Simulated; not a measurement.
# FeI3: from a guess to a relaxed structure, part 4 of 4

The task: take a trial cell of FeI3 to zero force and stress.

DFT PBE, scalar-relativistic, plane waves, PAW. Earlier steps stand in the parts before.

## 5. Variant: ecutwfc 450 eV, occupations.method methfessel_paxton, occupations.width 0.005

Input file input.yaml:

```yaml
crystal:
  lattice:
    - [0.0, 3.9302358082, 3.9302358082]
    - [3.9302358082, 0.0, 3.9302358082]
    - [3.9302358082, 3.9302358082, 0.0]
  atoms:
    - { symbol: Fe, position: [0.0, 0.0, 0.0], spin: 3.89 }
    - { symbol: I, position: [0.25, 0.25, 0.25] }
    - { symbol: I, position: [0.75, 0.75, 0.75] }
    - { symbol: I, position: [0.5, 0.5, 0.5] }
basis:
  ecutwfc: "450 eV"
kpoints:
  mp_grid: { grid: [10, 10, 10] }
hamiltonian:
  xc: pbe
scf:
  occupations: { method: methfessel_paxton, width: 0.005 }
output:
  forces: true
  eigenvalues: true
  stress: true
magnetization:
  spin_polarized: true
```

Command:

```
> dft run input.yaml --threads 1 --pin off --max-ram 2048MiB --backend cpu --events-out ev --progress --plain --runs-dir out
```

The program printed:

```text
Warning: RAYON_NUM_THREADS=1 ignored (pool sized by the plan → 1); use --threads N
Engine: dft, aarch64-unknown-linux-gnu
Pseudopotentials: kind: paw
Pseudopotential: Fe, paw, valence charge 16, recommended cutoff 420 eV (normal), Fe.paw
Pseudopotential: I, paw, valence charge 17, recommended cutoff 420 eV (normal), I.paw
Functional definition: PBE
  parameter kappa = 0.804
  parameter beta = 0.06672455060314922
  exchange = pbe_x(kappa = kappa, mu = beta*pi^2/3)
  correlation = pbe_c(beta = beta)
Crystal: 4 atoms, lattice volume = 121.419 Å³
Basis set: ecut = 450 eV, 2685 PW (Γ), exchange–correlation on 80×80×80 points (8 copies of the dense FFT grid, shifted against one another)
Bands: 43, of which v1, the nominal top of the filled ones, is band 34 counted from 1 (33 counted from 0)
Symmetry: 48 space group operations
Space group: Fm-3m (ITA 225), of the structure as read, at distance tolerance 5.0e-5 Å
Magnetic group: BNS 225.116 (UNI 1618), of the structure as read, at distance tolerance 5.0e-5 Å
k-points: 47 of 1000
Non-local potential: Fe, projectors of the file, l = 0: 3, l = 1: 2, l = 2: 3, l = 3: 1
Non-local potential: I, projectors of the file, l = 0: 2, l = 1: 2, l = 2: 2, l = 3: 2
PAW form: soft (Blöchl's): semilocal exchange-correlation on the pseudo side does not see the compensation charge
PAW one-centre angular grid: Fe, 590 points (default); XC on 64 Gauss nodes
PAW one-centre angular grid: I, 590 points (default); XC on 64 Gauss nodes
Initial density: superposition of atomic densities (chi_scale 0.1, normalization cell, long waves kept (reshape's long-wave potential 0.00 eV rms))
Starting moments: Σ|m| = 3.89 μB on 1 of 4 sites
Initial wavefunctions: pseudopotential atomic-orbital guess
Functional: x = pbe(κ = 0.804, μ = 0.2195149727645171), c = pbe(β = 0.06672455060314922)
SCF iter   1: F=—  HF=-27016.170997 eV  |F-HF|=—  |Δ(HF+E_count)|=         —  Δρ=1.05e-1 (↑3.26e-2 ↓1.05e-1)  dr2=2.96e1  dr2_m=1.68e0  M=2.423 μB ∫|m|=2.796 μB  β_m=0.30  ethr=3.10e-3  ⟨swp⟩=9.7  Hψ=18078  notcnv=0
Mixer restart at iter 1: flushing history
preconditioner: auto → Kerker (q_TF=auto, 2.471 Å⁻¹)  [metal: Δε(μ)=0.002 eV  Ē_g=8.348 eV  σ=0.005 eV  W_gap=0.27  n_scr=26 (ndim 8)  ℏωp=18.1 eV  f_vac=0.000  D(μ)=10.79/eV (n_scr^D=136)]
spin=Collinear: Kerker preconditioning applied to the charge; magnetization (m = ρ↑ − ρ↓) channel mixes plain (no charge-response kernel on spin).
SCF iter   2: F=—  HF=-27016.378462 eV  |F-HF|=—  |Δ(HF+E_count)|=   2.07e-1  Δρ=1.85e-2 (↑1.28e-2 ↓1.85e-2)  dr2=1.97e0  dr2_m=5.85e-2  M=3.222 μB ∫|m|=3.457 μB  β_m=0.32  ethr=3.10e-3  ⟨swp⟩=3.6  Hψ=9218  notcnv=0  defer=329
SCF iter   3: F=—  HF=-27016.110086 eV  |F-HF|=—  |Δ(HF+E_count)|=   2.68e-1  Δρ=1.13e-2 (↑8.87e-3 ↓1.13e-2)  dr2=7.47e-1  dr2_m=1.40e-2  M=3.238 μB ∫|m|=3.539 μB  β_m=0.50  ethr=2.94e-3  ⟨swp⟩=2.1  Hψ=5320  notcnv=0  defer=330
SCF iter   4: F=—  HF=-27015.924521 eV  |F-HF|=—  |Δ(HF+E_count)|=   1.86e-1  Δρ=1.34e-2 (↑2.37e-3 ↓1.34e-2)  dr2=1.77e-1  dr2_m=4.77e-2  M=3.424 μB ∫|m|=3.767 μB  β_m=0.75  ethr=1.12e-3  ⟨swp⟩=3.0  Hψ=5980  notcnv=0  defer=326
SCF iter   5: F=—  HF=-27016.017707 eV  |F-HF|=—  |Δ(HF+E_count)|=   9.32e-2  Δρ=5.20e-3 (↑1.20e-3 ↓5.20e-3)  dr2=2.77e-2  dr2_m=1.02e-2  M=3.501 μB ∫|m|=3.789 μB  β_m=0.86  ethr=2.64e-4  ⟨swp⟩=3.0  Hψ=6106  notcnv=0  defer=328
SCF iter   6: F=—  HF=-27016.018536 eV  |F-HF|=—  |Δ(HF+E_count)|=   8.29e-4  Δρ=2.15e-3 (↑6.55e-4 ↓2.15e-3)  dr2=6.40e-3  dr2_m=1.12e-3  M=3.449 μB ∫|m|=3.771 μB  β_m=0.93  ethr=4.13e-5  ⟨swp⟩=3.0  Hψ=5797  notcnv=0  defer=328
SCF iter   7: F=—  HF=-27016.020106 eV  |F-HF|=—  |Δ(HF+E_count)|=   1.57e-3  Δρ=1.25e-3 (↑3.97e-4 ↓1.25e-3)  dr2=1.76e-3  dr2_m=4.33e-4  M=3.415 μB ∫|m|=3.790 μB  β_m=0.97  ethr=9.56e-6  ⟨swp⟩=2.7  Hψ=5504  notcnv=0  defer=328
SCF iter   8: F=—  HF=-27016.020837 eV  |F-HF|=—  |Δ(HF+E_count)|=         —  Δρ=3.77e-4 (↑2.72e-4 ↓3.77e-4)  dr2=3.18e-5  dr2_m=9.33e-5  M=3.371 μB ∫|m|=3.826 μB  β_m=0.97  ethr=2.62e-6  ⟨swp⟩=3.4  Hψ=6641  notcnv=0  defer=328
Mixer restart at iter 8: flushing history
SCF iter   9: F=—  HF=-27016.020931 eV  |F-HF|=—  |Δ(HF+E_count)|=   9.36e-5  Δρ=2.89e-4 (↑1.80e-4 ↓2.89e-4)  dr2=3.20e-5  dr2_m=4.99e-5  M=3.348 μB ∫|m|=3.840 μB  β_m=0.98  ethr=4.74e-8  ⟨swp⟩=2.0  Hψ=7580  notcnv=0  defer=328
SCF iter  10: F=—  HF=-27016.020878 eV  |F-HF|=—  |Δ(HF+E_count)|=         —  Δρ=2.96e-4 (↑1.27e-4 ↓2.96e-4)  dr2=1.21e-4  dr2_m=3.79e-5  M=3.333 μB ∫|m|=3.845 μB  β_m=0.98  ethr=4.74e-8  ⟨swp⟩=2.1  Hψ=7460  notcnv=0  defer=328
Mixer restart at iter 10: flushing history
iteration 10: the input's own smearing fills from here on; a Gaussian of 0.005 eV has filled iterations ahead of it
SCF iter  11: F=—  HF=-27016.021264 eV  |F-HF|=—  |Δ(HF+E_count)|=   3.85e-4  S|Δr|=    0.00e0  Δρ=3.24e-3 (↑5.01e-4 ↓3.24e-3)  dr2=1.93e-2  dr2_m=2.69e-3  M=3.406 μB ∫|m|=3.876 μB  β_m=0.47  ethr=4.74e-8  ⟨swp⟩=2.3  Hψ=7477  notcnv=0  defer=328  recentre
SCF iter  12: F=—  HF=-27016.020909 eV  |F-HF|=—  |Δ(HF+E_count)|=   3.54e-4  S|Δr|=    0.00e0  Δρ=7.27e-4 (↑1.73e-4 ↓7.27e-4)  dr2=9.23e-4  dr2_m=1.58e-4  M=3.319 μB ∫|m|=3.845 μB  β_m=0.10  ethr=4.74e-8  ⟨swp⟩=2.3  Hψ=7526  notcnv=0  defer=328
SCF iter  13: F=—  HF=-27016.020894 eV  |F-HF|=—  |Δ(HF+E_count)|=   1.55e-5  S|Δr|=    0.00e0  Δρ=1.63e-4 (↑8.67e-5 ↓1.63e-4)  dr2=2.77e-5  dr2_m=1.32e-5  M=3.331 μB ∫|m|=3.850 μB  β_m=0.12  ethr=4.74e-8  ⟨swp⟩=2.0  Hψ=4297  notcnv=0  defer=328
SCF iter  14: F=—  HF=-27016.020912 eV  |F-HF|=—  |Δ(HF+E_count)|=   1.82e-5  S|Δr|=    0.00e0  Δρ=4.24e-4 (↑1.15e-4 ↓4.24e-4)  dr2=3.20e-4  dr2_m=4.98e-5  M=3.320 μB ∫|m|=3.851 μB  β_m=0.71  ethr=4.14e-8  ⟨swp⟩=2.0  Hψ=4898  notcnv=0  defer=328  recentre
SCF iter  15: F=-27016.020436 eV  HF=-27016.020925 eV  |F-HF|=4.90e-4  |Δ(HF+E_count)|=   1.32e-5  S|Δr|=    0.00e0  Δρ=5.66e-4 (↑1.23e-4 ↓5.66e-4)  dr2=5.57e-4  dr2_m=9.47e-5  M=3.314 μB ∫|m|=3.852 μB  β_m=0.51  ethr=4.14e-8  ⟨swp⟩=1.0  Hψ=3714  notcnv=0  defer=328
SCF iter  16: F=-27016.020847 eV  HF=-27016.020926 eV  |F-HF|=7.86e-5  |Δ(HF+E_count)|=   3.20e-7  S|Δr|=    0.00e0  Δρ=2.36e-4 (↑5.03e-5 ↓2.36e-4)  dr2=9.12e-5  dr2_m=1.66e-5  M=3.314 μB ∫|m|=3.860 μB  β_m=0.39  ethr=4.14e-8  ⟨swp⟩=2.0  Hψ=4449  notcnv=0  defer=328
SCF iter  17: F=-27016.020925 eV  HF=-27016.020926 eV  |F-HF|=1.68e-6  |Δ(HF+E_count)|=   8.04e-7  S|Δr|=    0.00e0  Δρ=4.10e-5 (↑6.17e-6 ↓4.10e-5)  dr2=2.12e-6  dr2_m=4.87e-7  M=3.313 μB ∫|m|=3.865 μB  β_m=0.69  ethr=4.14e-8  ⟨swp⟩=1.6  Hψ=3823  notcnv=0  defer=328
SCF iter  18: F=-27016.020926 eV  HF=-27016.020926 eV  |F-HF|=3.52e-8  |Δ(HF+E_count)|=   9.44e-8  S|Δr|=    0.00e0  Δρ=3.40e-6 (↑3.40e-6 ↓1.78e-6)  dr2=4.39e-8  dr2_m=3.63e-9  M=3.314 μB ∫|m|=3.866 μB  ethr=1.49e-10  ⟨swp⟩=13.1  Hψ=20041  notcnv=0
SCF 1 converged in 18 iterations: F = -27016.020926 eV  dr2 = 4.39e-8
Initial density: read from a saved state, or passed on in memory by an earlier SCF of this step, an earlier step, the calling program or the single point that the run made first
Starting moments: Σ|m| = 3.89 μB on 1 of 4 sites; this step starts from the density that it was given
Initial wavefunctions: those read from a saved state, or passed on in memory by an earlier step or the calling program
iter 1 solved again at ethr=1.11e-9 eV; its pass at ethr=3.10e-3 eV (dr2=7.42e-7 eV) is discarded
SCF iter   1: F=—  HF=-27016.020958 eV  |F-HF|=—  |Δ(HF+E_count)|=         —  Δρ=1.25e-5 (↑9.60e-6 ↓1.25e-5)  dr2=7.43e-7  dr2_m=3.89e-8  M=3.314 μB ∫|m|=3.865 μB  β_m=0.30  ethr=1.11e-9  ⟨swp⟩=1.0  Hψ=15007  notcnv=0
preconditioner: auto → Kerker (q_TF=auto, 2.471 Å⁻¹)  [metal: Δε(μ)=0.003 eV  Ē_g=8.792 eV  σ=0.003 eV  W_gap=0.40  n_scr=26 (ndim 8)  ℏωp=18.1 eV  f_vac=0.000  D(μ)=9.42/eV (n_scr^D=112)]
spin=Collinear: Kerker preconditioning applied to the charge; magnetization (m = ρ↑ − ρ↓) channel mixes plain (no charge-response kernel on spin).
SCF iter   2: F=-27016.020952 eV  HF=-27016.020958 eV  |F-HF|=6.27e-6  |Δ(HF+E_count)|=   1.67e-7  Δρ=6.75e-5 (↑6.16e-6 ↓6.75e-5)  dr2=6.87e-6  dr2_m=1.32e-6  M=3.313 μB ∫|m|=3.865 μB  ethr=1.11e-9  ⟨swp⟩=2.0  Hψ=7578  notcnv=0
SCF 2 converged in 2 iterations: F = -27016.020952 eV  dr2 = 6.87e-6
Symmetry: 16 space group operations
k-points: 102 of 1000
iter 1 solved again at ethr=1.03e-8 eV; its pass at ethr=1.49e-6 eV (dr2=6.88e-6 eV) is discarded
SCF iter   1: F=—  HF=-27016.020958 eV  |F-HF|=—  |Δ(HF+E_count)|=         —  Δρ=6.75e-5 (↑6.14e-6 ↓6.75e-5)  dr2=6.89e-6  dr2_m=1.31e-6  M=3.313 μB ∫|m|=3.865 μB  ethr=1.03e-8  ⟨swp⟩=1.0  Hψ=43412  notcnv=0
preconditioner: auto → Kerker (q_TF=auto, 2.471 Å⁻¹)  [metal: Δε(μ)=0.003 eV  Ē_g=8.792 eV  σ=0.003 eV  W_gap=0.39  n_scr=26 (ndim 8)  ℏωp=18.1 eV  f_vac=0.000  D(μ)=9.45/eV (n_scr^D=112)]
spin=Collinear: Kerker preconditioning applied to the charge; magnetization (m = ρ↑ − ρ↓) channel mixes plain (no charge-response kernel on spin).
SCF iter   2: F=—  HF=-27016.021217 eV  |F-HF|=—  |Δ(HF+E_count)|=   2.59e-4  Δρ=2.76e-3 (↑4.67e-4 ↓2.76e-3)  dr2=1.46e-2  dr2_m=2.01e-3  M=3.380 μB ∫|m|=3.885 μB  β_m=0.30  ethr=1.03e-8  ⟨swp⟩=1.5  Hψ=34350  notcnv=0
SCF iter   3: F=—  HF=-27016.025045 eV  |F-HF|=—  |Δ(HF+E_count)|=   3.83e-3  Δρ=9.69e-3 (↑9.81e-4 ↓9.69e-3)  dr2=1.66e-1  dr2_m=2.38e-2  M=3.198 μB ∫|m|=3.728 μB  β_m=0.18  ethr=1.03e-8  ⟨swp⟩=1.1  Hψ=35352  notcnv=0  recentre
SCF iter   4: F=—  HF=-27016.020963 eV  |F-HF|=—  |Δ(HF+E_count)|=   4.08e-3  Δρ=3.57e-4 (↑6.58e-5 ↓3.57e-4)  dr2=1.78e-4  dr2_m=3.34e-5  M=3.311 μB ∫|m|=3.860 μB  β_m=0.23  ethr=1.03e-8  ⟨swp⟩=1.2  Hψ=34905  notcnv=0
this state was not tested for a lower state beside it, because cold or Methfessel-Paxton smearing, or corrected tetrahedra, fill the levels in a way that the test cannot read (fill_not_monotonic; see scf.lower_state_search)
SCF converged after 18 iterations
Magnetization: 3.3136 μB (35.1568 up, 31.8432 down)
Absolute magnetization: 3.8672 μB (∫|ρ↑−ρ↓|, with the PAW one-centre terms)
Spin contamination: 0.5053 ħ² per cell (⟨S²⟩ above its minimum at these occupations)
Per-site moments (μB) at R_I (Å): [(3.540012452200533, 1.4040196717653413), (-0.03305207034372968, 1.4040196717653417), (-0.033052070343729756, 1.4040196717653413), (-0.13297946996324025, 1.4040196717653417)]
Free energy (F): -27016.020926 eV
Harris-Foulkes:  -27016.020926 eV  (|F-HF|=3.52e-8)
Internal energy: -27016.020945 eV  (E = F + TS)
E sigma→0 (E₀):  -27016.020931 eV
Entropy (-TS):   0.000019 eV (0.005 meV/atom)
Fermi energy:    8.612671 eV
--- Per-component energies (eV) ---
  E_band       = -1399.115700
  E_kinetic    = 905.446143
  E_local      = -7981.454493  (includes V_loc(G=0)·N_el)
  E_nonlocal   = -42.118644
  E_hartree    = 3900.303528
  E_xc         = -495.929017
  E_vxc        = -529.220095  (∫ρ·V_xc dr)
  E_paw        = -15817.994005  (= ΣΔE_a)
  E_vpaw       = -1552.378171  (= ΣTr[D̂ρ^β])
  E_aug_tail   = 0.000339  (compensation charges beyond the density's cutoff)
  E_ewald      = -7484.274796
  E_smearing   = 0.000019  (= −TS)
  E_closure    = -0.000000  (closes the sum)
  Σ components = -27016.020926   (vs F -27016.020926, Δ=0.00e0)
--- Forces (eV/Å), atoms counted from 1 ---
  atom   1  Fe    -0.00000000     0.00000000     0.00000000
  atom   2  I      0.00000000    -0.00000000     0.00000000
  atom   3  I     -0.00000000     0.00000000    -0.00000000
  atom   4  I      0.00000000    -0.00000000    -0.00000000
  max |Σ_I F_I| component: 4.05e-18 eV/Å
--- Stress (GPa, compression-positive) ---
       -0.086331      -0.000000       0.000000
       -0.000000      -0.086331      -0.000000
        0.000000       0.000000      -0.086331
  P = ⅓ Tr σ = -0.0863 GPa (-0.863 kbar)
--- Band table (eV; the first three rows and the last of 94) ---
  k-point 0 ↑: bands = ["-80.7338", "-46.8031", "-46.8031", "-46.8031", "-36.4321", "-36.4321", "-36.4293", "-36.4293", "-36.4283", "-36.4283", "-36.4283", "-36.4277", "-36.4277", "-36.4277", "-36.1705", "-36.1705", "-36.1705", "-36.1695", "-36.1695", "-5.2192", "-3.3289", "-2.5001", "4.6574", "4.6574", "4.6574", "5.5009", "5.5009", "5.5009", "5.7928", "5.7928", "6.2962", "6.2962", "6.2962", "7.7462", "7.7462", "7.7462", "8.5872", "13.2059", "13.2059", "13.9457", "13.9457", "13.9457", "19.3725"]
  k-point 1 ↑: bands = ["-80.7338", "-46.8031", "-46.8031", "-46.8031", "-36.4320", "-36.4320", "-36.4294", "-36.4294", "-36.4283", "-36.4283", "-36.4283", "-36.4277", "-36.4277", "-36.4277", "-36.1705", "-36.1705", "-36.1705", "-36.1695", "-36.1695", "-5.1743", "-3.3573", "-2.5518", "4.5698", "4.6347", "4.6347", "5.4368", "5.4368", "5.6561", "5.8624", "5.8624", "6.2359", "6.2803", "6.2803", "7.4998", "7.7987", "7.7987", "9.1491", "13.2433", "13.2433", "13.5990", "14.0512", "14.0512", "19.1212"]
  k-point 2 ↑: bands = ["-80.7338", "-46.8031", "-46.8031", "-46.8031", "-36.4318", "-36.4318", "-36.4295", "-36.4295", "-36.4283", "-36.4283", "-36.4283", "-36.4278", "-36.4278", "-36.4277", "-36.1705", "-36.1705", "-36.1705", "-36.1695", "-36.1695", "-5.0433", "-3.4427", "-2.6904", "4.5046", "4.5711", "4.5711", "5.3703", "5.3703", "5.5647", "5.9508", "5.9508", "6.2131", "6.2131", "6.3251", "7.5827", "7.9781", "7.9781", "9.8741", "13.1183", "13.2219", "13.2219", "14.4509", "14.4509", "18.6386"]
  k-point 46 ↓: bands = ["-76.9570", "-43.1007", "-43.1007", "-43.1007", "-36.4345", "-36.4343", "-36.4330", "-36.4327", "-36.4313", "-36.4312", "-36.4311", "-36.4311", "-36.4310", "-36.4308", "-36.1900", "-36.1900", "-36.1894", "-36.1893", "-36.1892", "-3.9827", "-3.8553", "-3.8400", "3.3751", "4.4308", "5.1979", "5.2518", "7.2997", "7.5768", "7.6089", "8.0167", "8.2899", "8.5049", "8.6725", "9.2540", "9.3113", "9.3571", "10.9870", "13.7897", "13.8426", "13.8782", "15.8450", "16.2095", "16.8843"]
```

Run time: 4.1 min. Hardware: 1 thread of Arm Neoverse N1, shared host; peak memory 1 GiB.

| run | ending | energy change | pressure (GPa) | gap (eV) | abs. moment (μB) | force (eV/Å) | cycles | time |
| --- | --- | --- | --- | --- | --- | --- | --- | --- |
| step 4 | converged | 0 | 0.0 | 0.00 | 3.80 | 0.00 | - | 3.3 min |
| variant | converged | -0.2 meV/atom (σ→0) | -0.1 | 0.00 | 3.87 | 0.00 | 18 | 4.1 min |

Changing the cutoff and smearing moves the energy by -0.2 meV/atom (σ→0 values), and the absolute moment goes from 3.80 to 3.87 μB. More than one kind of setting changed, and this run alone doesn't tell their shares apart.

## 6. Results

What follows sums up all 4 parts. Changes of volume or cell count from the first structure of part 1.

| quantity | value |
| --- | --- |
| symmetry at the end (tolerance 0.05 Å) | space group Fm-3m (No. 225) |
| conventional cell | a = 7.860 Å, b = 7.860 Å, c = 7.860 Å, α = 90.00°, β = 90.00°, γ = 90.00° |
| volume | 30.35 Å³/atom |
| energy over the elements | +0.80 eV/atom |
| gap on the mesh | none (metal) |
| total moment | 3.40 μB/cell |

What this shows: The space group Fm-3m (No. 225) is kept, and the volume per atom shrinks by 23.1 % from the first guess. The formation energy is positive, so the separate elements lie lower. No finished test with a distortion of lower symmetry is shown, so the end may be a saddle point. Spin-orbit coupling is left out for I. Other magnetic orders were not searched.
